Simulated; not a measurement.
# GeCl2 (triplet): wB97M-V, HSE06, B2PLYP, RPA-PBE over vertical spin and charge gaps and displaced geometries, cc-pVDZ

How well do these functionals follow the top wave-function level for GeCl2 (triplet) over vertical spin and charge gaps and displaced geometries?

Method: cc-pVDZ, all electrons in the functionals, frozen cores in the correlation of double hybrids and RPA; program: unnamed code, Gaussian basis.

Plan: wB97M-V, HSE06, B2PLYP, RPA-PBE, at charge 0, triplet; charge 0, singlet; charge 0, quintet; charge 1, doublet; charge 1, quartet; displaced geometry v1; displaced geometry v2 (not every functional at every point).

29 further runs of the same task are left out: 2 for a known fault of the program, 13 that didn't finish, 14 set aside as unsound or not needed.

**1. The system**

The geometry is a PBE0/def2-TZVP stationary point (not a proven minimum). No spin-orbit coupling is included. The filled d shell of Ge may be among the frozen orbitals whatever the setting's name suggests; the logs give the count.

3 atoms, charge 0, spin multiplicity 3.

Atoms are counted from 1 here; the program's logs count them from 0.

Bond lengths: Cl1–Ge2 2.152 Å, Ge2–Cl3 2.152 Å. Angles: Cl1–Ge2–Cl3 118.7°.

No dispersion term is added; wB97M-V holds VV10 nonlocal correlation. HSE06 is the plane-wave form.

The geometry shown and the zero of energy belong to the point charge 0, triplet. The yardstick, UCCSDT(Q), and other wave-function levels (R restricted, U unrestricted, valence and pair active spaces) come from earlier runs.

**2. wB97M-V, charge 0, triplet**

Input file in.yaml:

```yaml
crystal:
  periodic: [false, false, false]
  atoms:
    - {symbol: Cl, position_ang: [0.000000, -0.554943, 1.851052]}
    - {symbol: Ge, position_ang: [0.000000, 0.541696, 0.000000]}
    - {symbol: Cl, position_ang: [0.000000, -0.554943, -1.851052]}
basis:
  gaussian: {orbitals: cc-pVDZ}
magnetization: {spin_polarized: true, initial_magnetization: 2}
hamiltonian: {xc: {name: wB97M-V}}
output: {orbitals: {seedname: orbitals}}
```

The run is started by

```console
dft run in.yaml --threads 1 --pin off --events-out ev --progress --plain --max-ram 2393MiB
```

What it wrote (excerpt; [...] marks lines left out):

```text
Functional definition: wB97M-V
  name "wB97M-V"
  cite "Mardirossian & Head-Gordon, J. Chem. Phys. 144, 214110 (2016) doi:10.1063/1.4952647"
  cite "Becke, J. Chem. Phys. 107, 8554 (1997) doi:10.1063/1.475007"
  cite "Vydrov & Van Voorhis, J. Chem. Phys. 133, 244103 (2010) doi:10.1063/1.3521275"
  # Of w^i u^j: cxij and so on, Table III.
[...]
  gx(w, u) = 1 - cx + cx01*u + cx10*w
  gss(w, u) = css00 + css04*u^4 + css10*w + css20*w^2 + css43*w^4*u^3
  gos(w, u) = cos00 + cos10*w + (cos20 + cos21*u)*w^2 + (cos60 + cos61*u)*w^6
[...]
      + integral(e_c_pw_mod_opposite_spin*gos(b97_w_opposite, b97_u_opposite)) + vv10(b, c)
717 factors; integrals over basis functions are off by at most 6.1e-4 eV
160 factors; integrals over basis functions are off by at most 1.4e-5 eV
[...]
mean field -81558.31587026 eV, -2997.2128260201 hartree, gradient 5.2e-5 eV, S^2 2.004100; 0 other end points of the search recorded, 0 dependent functions left out
reference -81558.31589959 eV, -2997.2128270980 hartree; 34, 32 occupied and 29, 31 virtual orbitals, 717 factors
Total energy: -81558.31589959 eV, -2997.2128270980 hartree
```

Wall time 14 s (1 thread of Arm Neoverse V2, shared host); peak memory 0.3 GiB.

From the report: ⟨S²⟩ of the determinant 2.004 (pure triplet: 2.00).

**3. wB97M-V, charge 0, singlet**

in.yaml: that of step 2 with these lines changed.

```diff
@@ -8,3 +8,2 @@
   gaussian: {orbitals: cc-pVDZ}
-magnetization: {spin_polarized: true, initial_magnetization: 2}
 hamiltonian: {xc: {name: wB97M-V}}
```

The command is unchanged.

What it wrote (excerpt; [...] marks lines left out):

```text
Functional definition: wB97M-V
  name "wB97M-V"
  cite "Mardirossian & Head-Gordon, J. Chem. Phys. 144, 214110 (2016) doi:10.1063/1.4952647"
  cite "Becke, J. Chem. Phys. 107, 8554 (1997) doi:10.1063/1.475007"
  cite "Vydrov & Van Voorhis, J. Chem. Phys. 133, 244103 (2010) doi:10.1063/1.3521275"
  # Of w^i u^j: cxij and so on, Table III.
[...]
  gx(w, u) = 1 - cx + cx01*u + cx10*w
  gss(w, u) = css00 + css04*u^4 + css10*w + css20*w^2 + css43*w^4*u^3
  gos(w, u) = cos00 + cos10*w + (cos20 + cos21*u)*w^2 + (cos60 + cos61*u)*w^6
[...]
      + integral(e_c_pw_mod_opposite_spin*gos(b97_w_opposite, b97_u_opposite)) + vv10(b, c)
717 factors; integrals over basis functions are off by at most 6.1e-4 eV
160 factors; integrals over basis functions are off by at most 1.4e-5 eV
[...]
mean field -81560.78512541 eV, -2997.3035694730 hartree, gradient 1.1e-5 eV, S^2 0.000000; 0 other end points of the search recorded, 0 dependent functions left out
reference -81560.78515547 eV, -2997.3035705778 hartree; 33, 33 occupied and 30, 30 virtual orbitals, 717 factors
Total energy: -81560.78515547 eV, -2997.3035705778 hartree
```

It took 7 s on 1 thread of Arm Neoverse V2, shared host.

From charge 0, triplet: -238.2 kJ/mol.

**4. wB97M-V, charge 0, quintet**

in.yaml: that of step 3 with these lines changed.

```diff
@@ -8,2 +8,3 @@
   gaussian: {orbitals: cc-pVDZ}
+magnetization: {spin_polarized: true, initial_magnetization: 4}
 hamiltonian: {xc: {name: wB97M-V}}
```

Same command.

What it wrote (excerpt; [...] marks lines left out):

```text
Functional definition: wB97M-V
  name "wB97M-V"
  cite "Mardirossian & Head-Gordon, J. Chem. Phys. 144, 214110 (2016) doi:10.1063/1.4952647"
  cite "Becke, J. Chem. Phys. 107, 8554 (1997) doi:10.1063/1.475007"
  cite "Vydrov & Van Voorhis, J. Chem. Phys. 133, 244103 (2010) doi:10.1063/1.3521275"
  # Of w^i u^j: cxij and so on, Table III.
[...]
  gx(w, u) = 1 - cx + cx01*u + cx10*w
  gss(w, u) = css00 + css04*u^4 + css10*w + css20*w^2 + css43*w^4*u^3
  gos(w, u) = cos00 + cos10*w + (cos20 + cos21*u)*w^2 + (cos60 + cos61*u)*w^6
[...]
      + integral(e_c_pw_mod_opposite_spin*gos(b97_w_opposite, b97_u_opposite)) + vv10(b, c)
717 factors; integrals over basis functions are off by at most 6.1e-4 eV
160 factors; integrals over basis functions are off by at most 1.4e-5 eV
[...]
mean field -81551.13942175 eV, -2996.9490964018 hartree, gradient 7.7e-7 eV, S^2 6.005264; 3 other end points of the search recorded, 0 dependent functions left out
reference -81551.13945081 eV, -2996.9490974697 hartree; 35, 31 occupied and 28, 32 virtual orbitals, 717 factors
Total energy: -81551.13945081 eV, -2996.9490974697 hartree
```

Wall time 33 s (1 thread of Arm Neoverse V2, shared host); peak memory 0.33 GiB.

From the report: ⟨S²⟩ of the determinant 6.005 (pure quintet: 6.00).

From charge 0, triplet: +692.4 kJ/mol.

**5. wB97M-V, charge 1, doublet**

in.yaml: that of step 4 with these lines changed.

```diff
@@ -8,3 +8,4 @@
   gaussian: {orbitals: cc-pVDZ}
-magnetization: {spin_polarized: true, initial_magnetization: 4}
+total_charge: 1
+magnetization: {spin_polarized: true, initial_magnetization: 1}
 hamiltonian: {xc: {name: wB97M-V}}
```

The command is unchanged.

What it wrote (excerpt; [...] marks lines left out):

```text
Functional definition: wB97M-V
  name "wB97M-V"
  cite "Mardirossian & Head-Gordon, J. Chem. Phys. 144, 214110 (2016) doi:10.1063/1.4952647"
  cite "Becke, J. Chem. Phys. 107, 8554 (1997) doi:10.1063/1.475007"
  cite "Vydrov & Van Voorhis, J. Chem. Phys. 133, 244103 (2010) doi:10.1063/1.3521275"
  # Of w^i u^j: cxij and so on, Table III.
[...]
  gx(w, u) = 1 - cx + cx01*u + cx10*w
  gss(w, u) = css00 + css04*u^4 + css10*w + css20*w^2 + css43*w^4*u^3
  gos(w, u) = cos00 + cos10*w + (cos20 + cos21*u)*w^2 + (cos60 + cos61*u)*w^6
[...]
      + integral(e_c_pw_mod_opposite_spin*gos(b97_w_opposite, b97_u_opposite)) + vv10(b, c)
717 factors; integrals over basis functions are off by at most 6.1e-4 eV
160 factors; integrals over basis functions are off by at most 1.4e-5 eV
[...]
mean field -81550.90003592 eV, -2996.9402991347 hartree, gradient 4.3e-5 eV, S^2 0.757682; 0 other end points of the search recorded, 0 dependent functions left out
reference -81550.90006598 eV, -2996.9403002395 hartree; 33, 32 occupied and 30, 31 virtual orbitals, 717 factors
Total energy: -81550.90006598 eV, -2996.9403002395 hartree
```

Wall time 14 s (1 thread of Arm Neoverse V2, shared host); peak memory 0.29 GiB.

From the report: ⟨S²⟩ of the determinant 0.758 (pure doublet: 0.75).

From charge 0, triplet: +715.5 kJ/mol.

**6. wB97M-V, charge 1, quartet**

in.yaml: that of step 5 with these lines changed.

```diff
@@ -9,4 +9,4 @@
 total_charge: 1
-magnetization: {spin_polarized: true, initial_magnetization: 1}
+magnetization: {spin_polarized: true, initial_magnetization: 3}
 hamiltonian: {xc: {name: wB97M-V}}
-output: {orbitals: {seedname: orbitals}}
+output: {forces: true, orbitals: {seedname: orbitals}}
```

The command is unchanged.

What it wrote (excerpt; [...] marks lines left out):

```text
Functional definition: wB97M-V
  name "wB97M-V"
  cite "Mardirossian & Head-Gordon, J. Chem. Phys. 144, 214110 (2016) doi:10.1063/1.4952647"
  cite "Becke, J. Chem. Phys. 107, 8554 (1997) doi:10.1063/1.475007"
  cite "Vydrov & Van Voorhis, J. Chem. Phys. 133, 244103 (2010) doi:10.1063/1.3521275"
  # Of w^i u^j: cxij and so on, Table III.
[...]
  gx(w, u) = 1 - cx + cx01*u + cx10*w
  gss(w, u) = css00 + css04*u^4 + css10*w + css20*w^2 + css43*w^4*u^3
  gos(w, u) = cos00 + cos10*w + (cos20 + cos21*u)*w^2 + (cos60 + cos61*u)*w^6
[...]
      + integral(e_c_pw_mod_opposite_spin*gos(b97_w_opposite, b97_u_opposite)) + vv10(b, c)
717 factors; integrals over basis functions are off by at most 6.1e-4 eV
160 factors; integrals over basis functions are off by at most 1.4e-5 eV
[...]
mean field -81546.13259436 eV, -2996.7650988888 hartree, gradient 9.6e-8 eV, S^2 3.761715; 3 other end points of the search recorded, 0 dependent functions left out
[...]
reference -81546.13262393 eV, -2996.7650999757 hartree; 34, 31 occupied and 29, 32 virtual orbitals, 717 factors
Total energy: -81546.13262393 eV, -2996.7650999757 hartree
Atom 0 at     0.000000    -0.554943     1.851052 Å, force     0.000000    -0.845837     0.506586 eV/Å
Atom 1 at     0.000000     0.541696     0.000000 Å, force    -0.000000     1.691674    -0.000000 eV/Å
Atom 2 at     0.000000    -0.554943    -1.851052 Å, force    -0.000000    -0.845837    -0.506586 eV/Å
Dipole moment:    -0.000000     0.023675     0.000000 e Å
```

It took 49 s on 1 thread of Arm Neoverse V2, shared host; peak memory 0.33 GiB.

From the report: ⟨S²⟩ of the determinant 3.762 (pure quartet: 3.75).

From charge 0, triplet: +1175.5 kJ/mol.

**7. wB97M-V, displaced geometry v1**

Input file in.yaml:

```yaml
crystal:
  periodic: [false, false, false]
  atoms:
    - {symbol: Cl, position_ang: [-0.011219, -0.557436, 1.869975]}
    - {symbol: Ge, position_ang: [-0.012052, 0.523061, 0.007770]}
    - {symbol: Cl, position_ang: [0.035912, -0.514268, -1.885895]}
basis:
  gaussian: {orbitals: cc-pVDZ}
magnetization: {spin_polarized: true, initial_magnetization: 2}
hamiltonian: {xc: {name: wB97M-V}}
output: {orbitals: {seedname: orbitals}}
```

Same command.

What it wrote (excerpt; [...] marks lines left out):

```text
Functional definition: wB97M-V
  name "wB97M-V"
  cite "Mardirossian & Head-Gordon, J. Chem. Phys. 144, 214110 (2016) doi:10.1063/1.4952647"
  cite "Becke, J. Chem. Phys. 107, 8554 (1997) doi:10.1063/1.475007"
  cite "Vydrov & Van Voorhis, J. Chem. Phys. 133, 244103 (2010) doi:10.1063/1.3521275"
  # Of w^i u^j: cxij and so on, Table III.
[...]
  gx(w, u) = 1 - cx + cx01*u + cx10*w
  gss(w, u) = css00 + css04*u^4 + css10*w + css20*w^2 + css43*w^4*u^3
  gos(w, u) = cos00 + cos10*w + (cos20 + cos21*u)*w^2 + (cos60 + cos61*u)*w^6
[...]
      + integral(e_c_pw_mod_opposite_spin*gos(b97_w_opposite, b97_u_opposite)) + vv10(b, c)
717 factors; integrals over basis functions are off by at most 5.6e-4 eV
161 factors; integrals over basis functions are off by at most 1.5e-5 eV
[...]
mean field -81558.31424501 eV, -2997.2127662932 hartree, gradient 6.5e-5 eV, S^2 2.004182; 0 other end points of the search recorded, 0 dependent functions left out
reference -81558.31427438 eV, -2997.2127673724 hartree; 34, 32 occupied and 29, 31 virtual orbitals, 717 factors
Total energy: -81558.31427438 eV, -2997.2127673724 hartree
```

It took 14 s on 1 thread of Arm Neoverse V2, shared host; peak memory 0.3 GiB.

From the report: ⟨S²⟩ of the determinant 2.004 (pure triplet: 2.00).

From charge 0, triplet: +0.2 kJ/mol.

**8. wB97M-V, displaced geometry v2**

Input file in.yaml:

```yaml
crystal:
  periodic: [false, false, false]
  atoms:
    - {symbol: Cl, position_ang: [0.105230, -0.553241, 1.844342]}
    - {symbol: Ge, position_ang: [-0.059644, 0.551772, 0.004884]}
    - {symbol: Cl, position_ang: [0.016976, -0.577291, -1.854348]}
basis:
  gaussian: {orbitals: cc-pVDZ}
magnetization: {spin_polarized: true, initial_magnetization: 2}
hamiltonian: {xc: {name: wB97M-V}}
output: {forces: true, orbitals: {seedname: orbitals}}
```

Same command.

What it wrote (excerpt; [...] marks lines left out):

```text
Functional definition: wB97M-V
  name "wB97M-V"
  cite "Mardirossian & Head-Gordon, J. Chem. Phys. 144, 214110 (2016) doi:10.1063/1.4952647"
  cite "Becke, J. Chem. Phys. 107, 8554 (1997) doi:10.1063/1.475007"
  cite "Vydrov & Van Voorhis, J. Chem. Phys. 133, 244103 (2010) doi:10.1063/1.3521275"
  # Of w^i u^j: cxij and so on, Table III.
[...]
  gx(w, u) = 1 - cx + cx01*u + cx10*w
  gss(w, u) = css00 + css04*u^4 + css10*w + css20*w^2 + css43*w^4*u^3
  gos(w, u) = cos00 + cos10*w + (cos20 + cos21*u)*w^2 + (cos60 + cos61*u)*w^6
[...]
      + integral(e_c_pw_mod_opposite_spin*gos(b97_w_opposite, b97_u_opposite)) + vv10(b, c)
717 factors; integrals over basis functions are off by at most 5.8e-4 eV
161 factors; integrals over basis functions are off by at most 1.5e-5 eV
[...]
mean field -81558.31955001 eV, -2997.2129612482 hartree, gradient 8.2e-5 eV, S^2 2.004285; 0 other end points of the search recorded, 0 dependent functions left out
[...]
reference -81558.31957937 eV, -2997.2129623275 hartree; 34, 32 occupied and 29, 31 virtual orbitals, 717 factors
Total energy: -81558.31957937 eV, -2997.2129623275 hartree
Atom 0 at     0.105230    -0.553241     1.844342 Å, force     0.022028    -0.145247     0.256295 eV/Å
Atom 1 at    -0.059644     0.551772     0.004884 Å, force    -0.019313     0.110379    -0.299530 eV/Å
Atom 2 at     0.016976    -0.577291    -1.854348 Å, force    -0.002715     0.034868     0.043235 eV/Å
Dipole moment:    -0.029248     0.274539     0.019860 e Å
```

Run time: 16 s. Hardware: 1 thread of Arm Neoverse V2, shared host; peak memory 0.3 GiB.

From the report: ⟨S²⟩ of the determinant 2.004 (pure triplet: 2.00).

From charge 0, triplet: -0.4 kJ/mol.

**9. HSE06, charge 0, triplet**

Input file in.yaml:

```yaml
crystal:
  periodic: [false, false, false]
  atoms:
    - {symbol: Cl, position_ang: [0.000000, -0.554943, 1.851052]}
    - {symbol: Ge, position_ang: [0.000000, 0.541696, 0.000000]}
    - {symbol: Cl, position_ang: [0.000000, -0.554943, -1.851052]}
basis:
  gaussian: {orbitals: cc-pVDZ}
magnetization: {spin_polarized: true, initial_magnetization: 2}
hamiltonian: {xc: {name: HSE06}}
```

The command is unchanged.

What it wrote (excerpt; [...] marks lines left out):

```text
Functional definition: HSE06
  name "HSE06"
  cite "Heyd, Scuseria & Ernzerhof, J. Chem. Phys. 118, 8207 (2003) doi:10.1063/1.1564060"
  cite "Krukau, Vydrov, Izmaylov & Scuseria, J. Chem. Phys. 125, 224106 (2006) doi:10.1063/1.2404663"
  cite "Heyd & Scuseria, J. Chem. Phys. 120, 7274 (2004) doi:10.1063/1.1668634"
  cite "Ernzerhof & Perdew, J. Chem. Phys. 109, 3313 (1998) doi:10.1063/1.476928"
  cite "Perdew, Burke & Ernzerhof, Phys. Rev. Lett. 77, 3865 (1996) doi:10.1103/PhysRevLett.77.3865"
  parent pbe
[...]
  # The whole range is PBE's own exchange, as in plane waves. The composition of these papers is wPBEh.
[...]
717 factors; integrals over basis functions are off by at most 6.1e-4 eV
50 factors; integrals over basis functions are off by at most 3.4e-7 eV
[...]
mean field -81546.96908418 eV, -2996.7958393229 hartree, gradient 2.0e-5 eV, S^2 2.003828; 0 other end points of the search recorded, 0 dependent functions left out
reference -81546.96911283 eV, -2996.7958403755 hartree; 34, 32 occupied and 29, 31 virtual orbitals, 717 factors
Total energy: -81546.96911283 eV, -2996.7958403755 hartree
```

Wall time 3.2 s (1 thread of Arm Neoverse V2, shared host).

From the report: ⟨S²⟩ of the determinant 2.004 (pure triplet: 2.00).

**10. HSE06, displaced geometry v2**

Input file in.yaml:

```yaml
crystal:
  periodic: [false, false, false]
  atoms:
    - {symbol: Cl, position_ang: [0.105230, -0.553241, 1.844342]}
    - {symbol: Ge, position_ang: [-0.059644, 0.551772, 0.004884]}
    - {symbol: Cl, position_ang: [0.016976, -0.577291, -1.854348]}
basis:
  gaussian: {orbitals: cc-pVDZ}
magnetization: {spin_polarized: true, initial_magnetization: 2}
hamiltonian: {xc: {name: HSE06}}
```

The command is unchanged.

What it wrote (excerpt; [...] marks lines left out):

```text
Functional definition: HSE06
  name "HSE06"
  cite "Heyd, Scuseria & Ernzerhof, J. Chem. Phys. 118, 8207 (2003) doi:10.1063/1.1564060"
  cite "Krukau, Vydrov, Izmaylov & Scuseria, J. Chem. Phys. 125, 224106 (2006) doi:10.1063/1.2404663"
  cite "Heyd & Scuseria, J. Chem. Phys. 120, 7274 (2004) doi:10.1063/1.1668634"
  cite "Ernzerhof & Perdew, J. Chem. Phys. 109, 3313 (1998) doi:10.1063/1.476928"
  cite "Perdew, Burke & Ernzerhof, Phys. Rev. Lett. 77, 3865 (1996) doi:10.1103/PhysRevLett.77.3865"
  parent pbe
[...]
  # The whole range is PBE's own exchange, as in plane waves. The composition of these papers is wPBEh.
[...]
717 factors; integrals over basis functions are off by at most 5.8e-4 eV
50 factors; integrals over basis functions are off by at most 3.7e-7 eV
[...]
mean field -81546.97289245 eV, -2996.7959792739 hartree, gradient 3.0e-5 eV, S^2 2.003947; 0 other end points of the search recorded, 0 dependent functions left out
reference -81546.97292099 eV, -2996.7959803230 hartree; 34, 32 occupied and 29, 31 virtual orbitals, 717 factors
Total energy: -81546.97292099 eV, -2996.7959803230 hartree
```

It took 3.5 s on 1 thread of Arm Neoverse V2, shared host.

From the report: ⟨S²⟩ of the determinant 2.004 (pure triplet: 2.00).

From charge 0, triplet: -0.4 kJ/mol.

**11. B2PLYP, charge 0, triplet**

Input file in.yaml:

```yaml
crystal:
  periodic: [false, false, false]
  atoms:
    - {symbol: Cl, position_ang: [0.000000, -0.554943, 1.851052]}
    - {symbol: Ge, position_ang: [0.000000, 0.541696, 0.000000]}
    - {symbol: Cl, position_ang: [0.000000, -0.554943, -1.851052]}
basis:
  gaussian: {orbitals: cc-pVDZ}
magnetization: {spin_polarized: true, initial_magnetization: 2}
hamiltonian: {xc: {name: B2PLYP}}
correlation: {electrons: outside_noble_gas}
```

The command is unchanged.

What it wrote (excerpt; [...] marks lines left out):

```text
Functional definition: B2PLYP
  name "B2PLYP"
  cite "Grimme, J. Chem. Phys. 124, 034108 (2006) doi:10.1063/1.2148954"
  cite "Becke, Phys. Rev. A 38, 3098 (1988) doi:10.1103/PhysRevA.38.3098"
  cite "Lee, Yang & Parr, Phys. Rev. B 37, 785 (1988) doi:10.1103/PhysRevB.37.785"
[...]
717 factors; integrals over basis functions are off by at most 6.1e-4 eV
[...]
mean field -81540.37473363 eV, -2996.5535014097 hartree, gradient 5.5e-6 eV, S^2 2.006985; 0 other end points of the search recorded, 0 dependent functions left out
24 core orbitals not correlated: weight in the atoms' cores, before any rotation towards them, 0.998 or more for the frozen orbitals, at most 0.001 for the correlated occupied ones
reference -81540.37486248 eV, -2996.5535061451 hartree; 10, 8 occupied and 29, 31 virtual orbitals, 717 factors
second order -10.85821121 eV of doubles, -0.00000000 eV of singles
Total energy: -81543.30657951 eV, -2996.6612447586 hartree
```

Run time: 4.1 s. Hardware: 1 thread of Arm Neoverse V2, shared host.

From the report: ⟨S²⟩ of the determinant 2.007 (pure triplet: 2.00).

**12. B2PLYP, charge 0, singlet**

in.yaml: that of step 11 with these lines changed.

```diff
@@ -8,3 +8,2 @@
   gaussian: {orbitals: cc-pVDZ}
-magnetization: {spin_polarized: true, initial_magnetization: 2}
 hamiltonian: {xc: {name: B2PLYP}}
```

Same command.

What it wrote (excerpt; [...] marks lines left out):

```text
Functional definition: B2PLYP
  name "B2PLYP"
  cite "Grimme, J. Chem. Phys. 124, 034108 (2006) doi:10.1063/1.2148954"
  cite "Becke, Phys. Rev. A 38, 3098 (1988) doi:10.1103/PhysRevA.38.3098"
  cite "Lee, Yang & Parr, Phys. Rev. B 37, 785 (1988) doi:10.1103/PhysRevB.37.785"
[...]
717 factors; integrals over basis functions are off by at most 6.1e-4 eV
[...]
mean field -81542.61442444 eV, -2996.6358085291 hartree, gradient 1.6e-6 eV, S^2 0.000000; 0 other end points of the search recorded, 0 dependent functions left out
24 core orbitals not correlated: weight in the atoms' cores, before any rotation towards them, 0.998 or more for the frozen orbitals, at most 0.001 for the correlated occupied ones
reference -81542.61454928 eV, -2996.6358131169 hartree; 9, 9 occupied and 30, 30 virtual orbitals, 717 factors
second order -11.51304534 eV of doubles, -0.00000000 eV of singles
Total energy: -81545.72307153 eV, -2996.7500492022 hartree
```

Run time: 2.8 s. Hardware: 1 thread of Arm Neoverse V2, shared host.

From charge 0, triplet: -233.2 kJ/mol.

**13. B2PLYP, charge 0, quintet**

in.yaml: that of step 12 with these lines changed.

```diff
@@ -8,2 +8,3 @@
   gaussian: {orbitals: cc-pVDZ}
+magnetization: {spin_polarized: true, initial_magnetization: 4}
 hamiltonian: {xc: {name: B2PLYP}}
```

Launched as before.

What it wrote (excerpt; [...] marks lines left out):

```text
Functional definition: B2PLYP
  name "B2PLYP"
  cite "Grimme, J. Chem. Phys. 124, 034108 (2006) doi:10.1063/1.2148954"
  cite "Becke, Phys. Rev. A 38, 3098 (1988) doi:10.1103/PhysRevA.38.3098"
  cite "Lee, Yang & Parr, Phys. Rev. B 37, 785 (1988) doi:10.1103/PhysRevB.37.785"
[...]
717 factors; integrals over basis functions are off by at most 6.1e-4 eV
[...]
mean field -81533.45011504 eV, -2996.2990263702 hartree, gradient 4.7e-6 eV, S^2 6.010171; 8 other end points of the search recorded, 0 dependent functions left out
24 core orbitals not correlated: weight in the atoms' cores, before any rotation towards them, 0.997 or more for the frozen orbitals, at most 0.003 for the correlated occupied ones
reference -81533.45023926 eV, -2996.2990309352 hartree; 11, 7 occupied and 28, 32 virtual orbitals, 717 factors
second order -10.67308891 eV of doubles, -0.00000000 eV of singles
Total energy: -81536.33197326 eV, -2996.4049327065 hartree
```

Run time: 20 s. Hardware: 1 thread of Arm Neoverse V2, shared host.

From the report: ⟨S²⟩ of the determinant 6.010 (pure quintet: 6.00).

From charge 0, triplet: +672.9 kJ/mol.

(Continued in part 2 of 2.)
